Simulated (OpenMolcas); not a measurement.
# AlSiH5O2 (SMILES O[SiH2][O][AlH2]): a chain of runs, part 4 of 4

OpenMolcas 26.06. Earlier steps stand in the parts before.

### 6 The energy along one coordinate at MC-PDFT[tPBE](2,2)/ANO-RCC-VDZP (DKH2, RICD fitting) (run 5)

The input, step5.inp:

```
* AlH5O2Si MC-PDFT
>>> EXPORT MOLCAS_PRINT=2
>>> COPY $CurrDir/step2.RasOrb $Project.RasOrb
>>> ForEach K in (1, 2, 3, 4, 5, 6, 7, 8, 9)

&GATEWAY
 Coord
 $CurrDir/point$K.xyz
 Basis
 ANO-RCC-VDZP
 Group
 NoSym
 RICD

&SEWARD

&RASSCF
 FileOrb
 $Project.RasOrb
 Spin
 1
 Nactel
 2 0 0
 Inactive
 23
 Ras2
 2
 OrbListing
 Nothing
 OrbAppear
 Compact

&MCPDFT
 KSDFT
 T:PBE
>>> EndDo
```

The run is started by

```sh
$ export MOLCAS_MEM=1860
$ pymolcas step5.inp > step5.log
```

What it wrote:

```text
--- Start Module: gateway ---

                                              &GATEWAY

                       available to each process: 1.9 GB of memory, 1 thread

++    Symmetry information:
      ---------------------

                    Character Table for C1

                             E
                    a        1  x, y, xy, Rz, z, xz, Ry, yz, Rx, I
--

++    Basis set information:
      ----------------------

      Basis set label: O.ANO-RCC...3S2P1D.

      Electronic valence basis set:
      ------------------
      Associated Effective Charge   8.000000 au
      Associated Actual Charge      8.000000 au
      Nuclear Model: Point charge

      Shell  nPrim  nBasis  Cartesian Spherical Contaminant
         s      14       3        X
         p       9       2        X
         d       4       1                 X

      Basis set label: SI.ANO-RCC...4S3P1D.

      Electronic valence basis set:
      ------------------
      Associated Effective Charge  14.000000 au
      Associated Actual Charge     14.000000 au
      Nuclear Model: Point charge

      Shell  nPrim  nBasis  Cartesian Spherical Contaminant
         s      17       4        X
         p      12       3        X
         d       5       1                 X

      Basis set label: O.ANO-RCC...3S2P1D.

      Electronic valence basis set:
      ------------------
      Associated Effective Charge   8.000000 au
      Associated Actual Charge      8.000000 au
      Nuclear Model: Point charge

      Shell  nPrim  nBasis  Cartesian Spherical Contaminant
         s      14       3        X
         p       9       2        X
         d       4       1                 X

      Basis set label: AL.ANO-RCC...4S3P1D.

      Electronic valence basis set:
      ------------------
      Associated Effective Charge  13.000000 au
      Associated Actual Charge     13.000000 au
      Nuclear Model: Point charge

      Shell  nPrim  nBasis  Cartesian Spherical Contaminant
         s      17       4        X
         p      12       3        X
         d       5       1                 X

      Basis set label: H.ANO-RCC...2S1P.

      Electronic valence basis set:
      ------------------
      Associated Effective Charge   1.000000 au
      Associated Actual Charge      1.000000 au
      Nuclear Model: Point charge

      Shell  nPrim  nBasis  Cartesian Spherical Contaminant
         s       8       2        X
         p       4       1        X
--

++    Molecular structure info:
      -------------------------

                    ************************************************
                    **** Cartesian Coordinates / bohr, angstrom ****
                    ************************************************

     Center  Label                x              y              z                     x              y              z
        1      O1              -1.681153       3.433719      -1.680862             -0.889628       1.817046      -0.889474
        2      SI2              0.148291       2.238090       0.520858              0.078472       1.184346       0.275626
        3      O3               0.295311      -0.814952       0.390089              0.156272      -0.431254       0.206426
[... 5 lines of this table left out ...]
        9      H9               2.968896      -5.372404       0.593612              1.571072      -2.842954       0.314126

                    ***************************************
                    *    InterNuclear Distances / bohr    *
                    ***************************************

               1 O1            2 SI2           3 O3            4 AL4           5 H5            6 H6
    1 O1       0.000000
    2 SI2      3.102252        0.000000
    3 O3       5.123130        3.059375        0.000000
    4 AL4      7.847504        6.230543        3.180833        0.000000
[... 4 lines of this table left out ...]
    9 H9      10.214891        8.116694        5.287707        2.983098       10.843364        8.741723

               7 H7            8 H8            9 H9
    7 H7       0.000000
    8 H8       9.347741        0.000000
    9 H9       9.457128        5.270984        0.000000

                    *******************************************
                    *    InterNuclear Distances / angstrom    *
                    *******************************************

               1 O1            2 SI2           3 O3            4 AL4           5 H5            6 H6
    1 O1       0.000000
    2 SI2      1.641641        0.000000
    3 O3       2.711043        1.618952        0.000000
    4 AL4      4.152720        3.297061        1.683224        0.000000
[... 4 lines of this table left out ...]
    9 H9       5.405488        4.295170        2.798134        1.578587        5.738061        4.625920

               7 H7            8 H8            9 H9
    7 H7       0.000000
    8 H8       4.946612        0.000000
    9 H9       5.004497        2.789285        0.000000

                    **************************************
                    *    Valence Bond Angles / degree    *
                    **************************************
                          Atom centers                 Phi
                      6 H6       2 SI2      7 H7       111.81
                      8 H8       4 AL4      9 H9       124.06
--

            Nuclear Potential Energy            210.04739338 au

--- Stop Module: gateway /rc=_RC_ALL_IS_WELL_ ---

--- Start Module: seward ---

                                              &SEWARD

                       available to each process: 1.9 GB of memory, 1 thread

[... 132 lines left out ...]
      Convergence after 13 iterations
[... 12 lines left out ...]
      conf/sym  11     Coeff  Weight
[... 14 lines left out ...]
      RASSCF energy for state  1                   -684.84855866
[... 42 lines left out ...]
      Dipole Moment (debye):
[... 117 lines left out ...]
      Wave function energy weight                0.00
[... 275 lines left out ...]
      Nuclear repulsion energy =  209.40472082
[... 89 lines left out ...]
      printout of CI-coefficients larger than  0.05 for root  1
[... 9 lines left out ...]
      *                                                    Final results                                                     *
[... 19 lines left out ...]
::    RASSCF root number  1 Total energy:   -684.86098699
[... 91 lines left out ...]
      Spin density orbitals for root   1 are written to the SPDORB.1 file
[... 117 lines left out ...]
      Total MCPDFT energy for state   1                                  -686.23509913
[... 292 lines left out ...]
      Convergence after 13 iterations
[... 12 lines left out ...]
      conf/sym  11     Coeff  Weight
[... 14 lines left out ...]
      RASSCF energy for state  1                   -684.85439894
[... 42 lines left out ...]
      Dipole Moment (debye):
[... 117 lines left out ...]
      Wave function energy weight                0.00
[... 276 lines left out ...]
      Nuclear repulsion energy =  208.16446755
[... 89 lines left out ...]
      printout of CI-coefficients larger than  0.05 for root  1
[... 9 lines left out ...]
      *                                                    Final results                                                     *
[... 19 lines left out ...]
::    RASSCF root number  1 Total energy:   -684.82919668
[... 91 lines left out ...]
      Spin density orbitals for root   1 are written to the SPDORB.1 file
[... 117 lines left out ...]
      Total MCPDFT energy for state   1                                  -686.20404850
[... 292 lines left out ...]
      Convergence after 14 iterations
[... 12 lines left out ...]
      conf/sym  11     Coeff  Weight
[... 14 lines left out ...]
      RASSCF energy for state  1                   -684.78881020
[... 42 lines left out ...]
      Dipole Moment (debye):
[... 117 lines left out ...]
      Wave function energy weight                0.00
[... 275 lines left out ...]
      Nuclear repulsion energy =  206.64572479
[... 89 lines left out ...]
      printout of CI-coefficients larger than  0.05 for root  1
[... 9 lines left out ...]
      *                                                    Final results                                                     *
[... 19 lines left out ...]
::    RASSCF root number  1 Total energy:   -684.74668749
[... 91 lines left out ...]
      Spin density orbitals for root   1 are written to the SPDORB.1 file
[... 117 lines left out ...]
      Total MCPDFT energy for state   1                                  -686.11157390
[... 292 lines left out ...]
      Convergence after 17 iterations
[... 12 lines left out ...]
      conf/sym  11     Coeff  Weight
[... 14 lines left out ...]
      RASSCF energy for state  1                   -684.71575986
[... 42 lines left out ...]
      Dipole Moment (debye):
[... 117 lines left out ...]
      Wave function energy weight                0.00
[... 275 lines left out ...]
      Nuclear repulsion energy =  205.12956186
[... 89 lines left out ...]
      printout of CI-coefficients larger than  0.05 for root  1
[... 9 lines left out ...]
      *                                                    Final results                                                     *
[... 19 lines left out ...]
::    RASSCF root number  1 Total energy:   -684.69912466
[... 91 lines left out ...]
      Spin density orbitals for root   1 are written to the SPDORB.1 file
[... 117 lines left out ...]
      Total MCPDFT energy for state   1                                  -686.04168969
[... 292 lines left out ...]
      Convergence after 17 iterations
[... 12 lines left out ...]
      conf/sym  11     Coeff  Weight
[... 14 lines left out ...]
      RASSCF energy for state  1                   -684.69366305
[... 42 lines left out ...]
      Dipole Moment (debye):
[... 34 lines left out ...]
      -------------------------------------------------------------------------------------
      Atom A       Atom B       Bond Order | Atom A       Atom B       Bond Order
        SI2          H6             0.780  |   AL4          H8             0.790
        SI2          H7             0.782  |   AL4          H9             0.787
      -------------------------------------------------------------------------------------
      NBO located      6.276 electrons involved in    4 bonds.
      NBO located      0.999 non-bonded electrons on atom O1
      NBO located      0.928 non-bonded electrons on atom SI2
      NBO located      0.986 non-bonded electrons on atom SI2
      NBO located      1.000 non-bonded electrons on atom SI2
      NBO located      0.998 non-bonded electrons on atom SI2
      NBO located      0.997 non-bonded electrons on atom SI2
      NBO located      1.000 non-bonded electrons on atom O3
      NBO located      0.980 non-bonded electrons on atom O3
      NBO located      0.980 non-bonded electrons on atom O3
      NBO located      0.947 non-bonded electrons on atom AL4
      NBO located      0.996 non-bonded electrons on atom AL4
      NBO located      1.000 non-bonded electrons on atom AL4
      NBO located      0.999 non-bonded electrons on atom AL4
      NBO located      0.986 non-bonded electrons on atom AL4
      The remaining    6.390 electrons are to be considered as diffuse
--

--

      Average orbitals are written to the RASORB file
      Natural orbitals for root   1 are written to the RASORB.1 file
      Spin density orbitals for root   1 are written to the SPDORB.1 file

--- Stop Module: rasscf /rc=_RC_ALL_IS_WELL_ ---
--- Module rasscf spent 2 seconds ---

--- Start Module: mcpdft ---

                                              &MCPDFT

                       available to each process: 1.9 GB of memory, 1 thread

 ###############################################################################
 ###    WARNING: Deprecation warning: KSDF should be replaced                ###
 ###    with FUNC keyword                                                    ###
 ###############################################################################

++    Wave function specifications:
      -----------------------------

      Number of closed shell electrons          46
      Number of electrons in active shells       2
      Max number of holes in RAS1 space          0
      Max nr of electrons in RAS3 space          0
      Number of inactive orbitals               23
      Number of active orbitals                  2
      Number of secondary orbitals              64
      Spin quantum number                      0.0
      State symmetry                             1
      Number of CSFs                             3
      Number of RASSCF root(s) available         1
--

++    Orbital specifications:
      -----------------------

      Symmetry species                           1
                                                 a
      Frozen orbitals                            0
      Inactive orbitals                         23
      Active orbitals                            2
      RAS1 orbitals                              0
      RAS2 orbitals                              2
      RAS3 orbitals                              0
      Secondary orbitals                        64
      Deleted orbitals                           0
      Number of basis functions                 89
--

++    MCPDFT specifications:
      ----------------------

      Cholesky decomposition                     On
      Type of calculation                        MC-PDFT
      On-Top Functional                          T:PBE
      Exchange scaling factor                    1.00
      Correlation scaling factor                 1.00
      Wave function energy weight                0.00
--

      Numerical integration parameters
      --------------------------------
      Radial quadrature type:                         MHL
      Size of radial grid:                            75
      Lebedev angular grid:                           29
      Angular grid pruned with the crowding factor:  3.00E+00
                                 and fading factor:  6.00E+00
      Screening threshold for integral computation:   1.00E-11
      Radial quadrature accuracy:                     1.00E-25
      Maximum batch size:                             128
      AO values are stored on disk

++    DFT functional specifications:
      ------------------------------
      Using Libxc version: 6.2.2
      Please cite the following reference:
      S. Lehtola, C. Steigemann, M. J.T. Oliveira, and M. A.L. Marques.,  SoftwareX 7, 1–5 (2018) doi:10.1016/j.softx.2017.11.002

      * Perdew, Burke & Ernzerhof
        - J. P. Perdew, K. Burke, and M. Ernzerhof.,  Phys. Rev. Lett. 77, 3865 (1996) doi:10.1103/PhysRevLett.77.3865
        - J. P. Perdew, K. Burke, and M. Ernzerhof.,  Phys. Rev. Lett. 78, 1396 (1997) doi:10.1103/PhysRevLett.78.1396
      * Perdew, Burke & Ernzerhof
        - J. P. Perdew, K. Burke, and M. Ernzerhof.,  Phys. Rev. Lett. 77, 3865 (1996) doi:10.1103/PhysRevLett.77.3865
        - J. P. Perdew, K. Burke, and M. Ernzerhof.,  Phys. Rev. Lett. 78, 1396 (1997) doi:10.1103/PhysRevLett.78.1396
--
   File JOBOLD not found -- use JOBIPH.
      The MO-coefficients are taken from the file:
      JOBIPH
 Reference MC-SCF energies taken from JOBIPH

++    MC-PDFT RESULTS, STATE 0001
      ---------------------------

      MCSCF reference energy                                             -684.69366305

      Integrated total density:                                                 48.000
      Integrated alpha density before functional transformation:                24.000
      Integrated  beta density before functional transformation:                24.000
      Integrated alpha density  after functional transformation:                24.973
      Integrated  beta density  after functional transformation:                23.027
      Integrated alpha tau     before functional transformation:                 0.000
      Integrated  beta tau     before functional transformation:                 0.000
      Integrated alpha tau      after functional transformation:                 0.000
      Integrated  beta tau      after functional transformation:                 0.000
      NOTE:
      Densities after transformation are intermediate quantities
      and should not be interpreted as real spin densities

      Exchange energy scaling factor                                          1.000000
      Correlation energy scaling factor                                       1.000000

      Integrated alpha exchange energy                                      -28.867606
      Integrated beta  exchange energy                                      -27.897795
      Integrated  correlation   energy                                       -1.632363

      Nuclear Repulsion energy                                            204.23383080
      CASSCF contribution energy                                         -627.63454631
      On-top energy                                                       -58.39776419

      Total MCPDFT energy for state   1                                  -686.03231049
--

::    MCPDFT root number  1 Total energy:   -686.03231049

--- Stop Module: mcpdft /rc=_RC_ALL_IS_WELL_ ---
--- Module mcpdft spent 1 second ---

>>> END FOREACH

.##################.
.# Happy landing! #.
.##################.

    Timing: Wall=54.01 User=49.73 System=4.07
```

Wall time 54 s (1 thread of Intel Xeon 6975P-C (Granite Rapids), shared host); peak memory 0.083 GiB.

The scan, from its lowest point:

```
H5–O1 (Å)  energy (kJ/mol)
    0.862             35.8
    0.958              0.0
    1.054             15.3
    1.197             81.5
    1.389            194.2
    1.628            324.3
    1.915            436.6
    2.299            507.8
    2.873            532.4
```

### 7 Results

The summary covers parts 1 to 4.

| quantity | value |
| --- | --- |
| run 1, HF/ANO-RCC-MB: total energy | -684.47209 Eh |
| run 1, HF/ANO-RCC-MB: dipole moment | 1.57 D |
| run 1, HF/ANO-RCC-MB: HOMO energy | -11.61 eV |
| run 1, HF/ANO-RCC-MB: LUMO energy | 1.57 eV |
| run 1, HF/ANO-RCC-MB: HOMO–LUMO gap | 13.18 eV |
| run 2, CASSCF(2,2)/ANO-RCC-VDZP: total energy | -684.86098 Eh |
| run 2, CASSCF(2,2)/ANO-RCC-VDZP: dipole moment (CASSCF density) | 1.58 D |
| run 3, CASPT2(2,2)/ANO-RCC-VDZP: lowest energy of the scan | -685.39299 Eh |
| run 4, SC-NEVPT2(2,2)/ANO-RCC-VDZP: lowest energy of the scan | -685.39331 Eh |
| run 5, MC-PDFT[tPBE](2,2)/ANO-RCC-VDZP: lowest energy of the scan | -686.23510 Eh |
